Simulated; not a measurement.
# Ionising neon step by step, Ne to Ne⁹⁺

Wanted: the ionisation ladder of neon and its errors against NIST. Each value is a difference of total energies (Δ-SCF).

The numbers are computed with a radial shooting solver on a logarithmic mesh, Libxc functionals (scalar-relativistic Kohn-Sham, exchange-only LDA, spin-polarised, spherical densities, point nucleus; open shells are filled with parallel spins first), except any that are marked as measured or tabulated.

**1. Starting point**

```
element             : neon (Z = 10)
charges             : 0 to 9
first configuration : [Ne]
last configuration  : 1s1
```

The outer shells:

Ne
```
[He] core
2s [↑↓]
2p [↑↓][↑↓][↑↓]
```

Ne⁹⁺
```
1s [↑ ]
```

**2. Ne, [Ne]**

The run's settings:

```text
Z 10
configuration [Ne]
relativity scalar-relativistic
functional lda,
spin polarised
nucleus point
c 137.035999084
```

**3. Ne⁺, [He] 2s2 2p5**

The run's settings:

```text
Z 10
configuration [He] 2s2 2p5
relativity scalar-relativistic
functional lda,
spin polarised
nucleus point
c 137.035999084
```

**4. Ne²⁺, [He] 2s2 2p4**

The run's settings:

```text
Z 10
configuration [He] 2s2 2p4 3s0 3p0
relativity scalar-relativistic
functional lda,
spin polarised
nucleus point
c 137.035999084
```

**5. Ne³⁺, [He] 2s2 2p3**

The run's settings:

```text
Z 10
configuration [He] 2s2 2p3
relativity scalar-relativistic
functional lda,
spin polarised
nucleus point
c 137.035999084
```

**6. Ne⁴⁺, [He] 2s2 2p2**

The run's settings:

```text
Z 10
configuration [He] 2s2 2p2 3s0 3p0
relativity scalar-relativistic
functional lda,
spin polarised
nucleus point
c 137.035999084
```

**7. Ne⁵⁺, [He] 2s2 2p1**

The run's settings:

```text
Z 10
configuration [He] 2s2 2p1
relativity scalar-relativistic
functional lda,
spin polarised
nucleus point
c 137.035999084
```

**8. Ne⁶⁺, [He] 2s2**

The run's settings:

```text
Z 10
configuration [He] 2s2 2p0 3s0
relativity scalar-relativistic
functional lda,
spin polarised
nucleus point
c 137.035999084
```

**9. Ne⁷⁺, [He] 2s1**

The run's settings:

```text
Z 10
configuration [He] 2s1
relativity scalar-relativistic
functional lda,
spin polarised
nucleus point
c 137.035999084
```

**10. Ne⁸⁺, [He]**

The run's settings:

```text
Z 10
configuration [He] 2s0 2p0
relativity scalar-relativistic
functional lda,
spin polarised
nucleus point
c 137.035999084
```

**11. Ne⁹⁺, 1s1**

The run's settings:

```text
Z 10
configuration 1s1
relativity scalar-relativistic
functional lda,
spin polarised
nucleus point
c 137.035999084
```

Q: Predict the outcome of this session. Wanted: for each run, species; configuration; Δ-SCF; −ε(HOMO); NIST; error.

The runs gave:

| species | configuration | Δ-SCF (eV) | −ε(HOMO) (eV) | NIST (eV) | error (%) |
| --- | --- | --- | --- | --- | --- |
| Ne | [Ne] | 20.493 | 12.043 | 21.565 (exp.) | -5.0 |
| Ne⁺ | [He] 2s2 2p5 | 39.525 | 29.523 | 40.963 (exp.) | -3.5 |
| Ne²⁺ | [He] 2s2 2p4 | 60.962 | 49.940 | 63.423 (exp.) | -3.9 |
| Ne³⁺ | [He] 2s2 2p3 | 96.225 | 82.374 | 97.190 (semi-emp.) | -1.0 |
| Ne⁴⁺ | [He] 2s2 2p2 | 125.43 | 110.48 | 126.25 (exp.) | -0.6 |
| Ne⁵⁺ | [He] 2s2 2p1 | 156.35 | 140.70 | 157.93 (exp.) | -1.0 |
| Ne⁶⁺ | [He] 2s2 | 202.41 | 189.80 | 207.27 (exp.) | -2.3 |
| Ne⁷⁺ | [He] 2s1 | 237.53 | 224.16 | 239.10 (semi-emp.) | -0.7 |
| Ne⁸⁺ | [He] | 1183.9 | 1127.1 | 1195.8 (theory) | -1.0 |
| Ne⁹⁺ | 1s1 | 1350.3 | 1289.8 | 1362.2 (theory) | -0.9 |

Reference values: NIST Atomic Spectra Database (exp. measured, semi-emp. semi-empirical, theory a theoretical value adopted there). Per unit of the charge left behind, the cost jumps most at Ne⁸⁺ ([He]): from 237.53 to 1183.9 eV. There the highest level belongs to another shell. Against the measured or semi-empirical entries the Δ-SCF values err by -2.3 % on average (signed), at worst -5.0 % (Ne). Minus the highest eigenvalue gives 59 to 96 % of the Δ-SCF value along the ladder. Open shells are spherical and high-spin; term and fine-structure splittings are not resolved.

**Sources of the measured values.**

NIST Atomic Spectra Database reports: ionisation energy of Ne 21.5645 eV; ionisation energy of Ne⁺ 40.963 eV; ionisation energy of Ne²⁺ 63.4233 eV; ionisation energy of Ne⁴⁺ 126.247 eV; ionisation energy of Ne⁵⁺ 157.934 eV; ionisation energy of Ne⁶⁺ 207.271 eV.

Timing: 10 timed runs behind this took 0.01 to 0.08 s of wall time each (median 0.05 s), on one thread (processor not recorded).
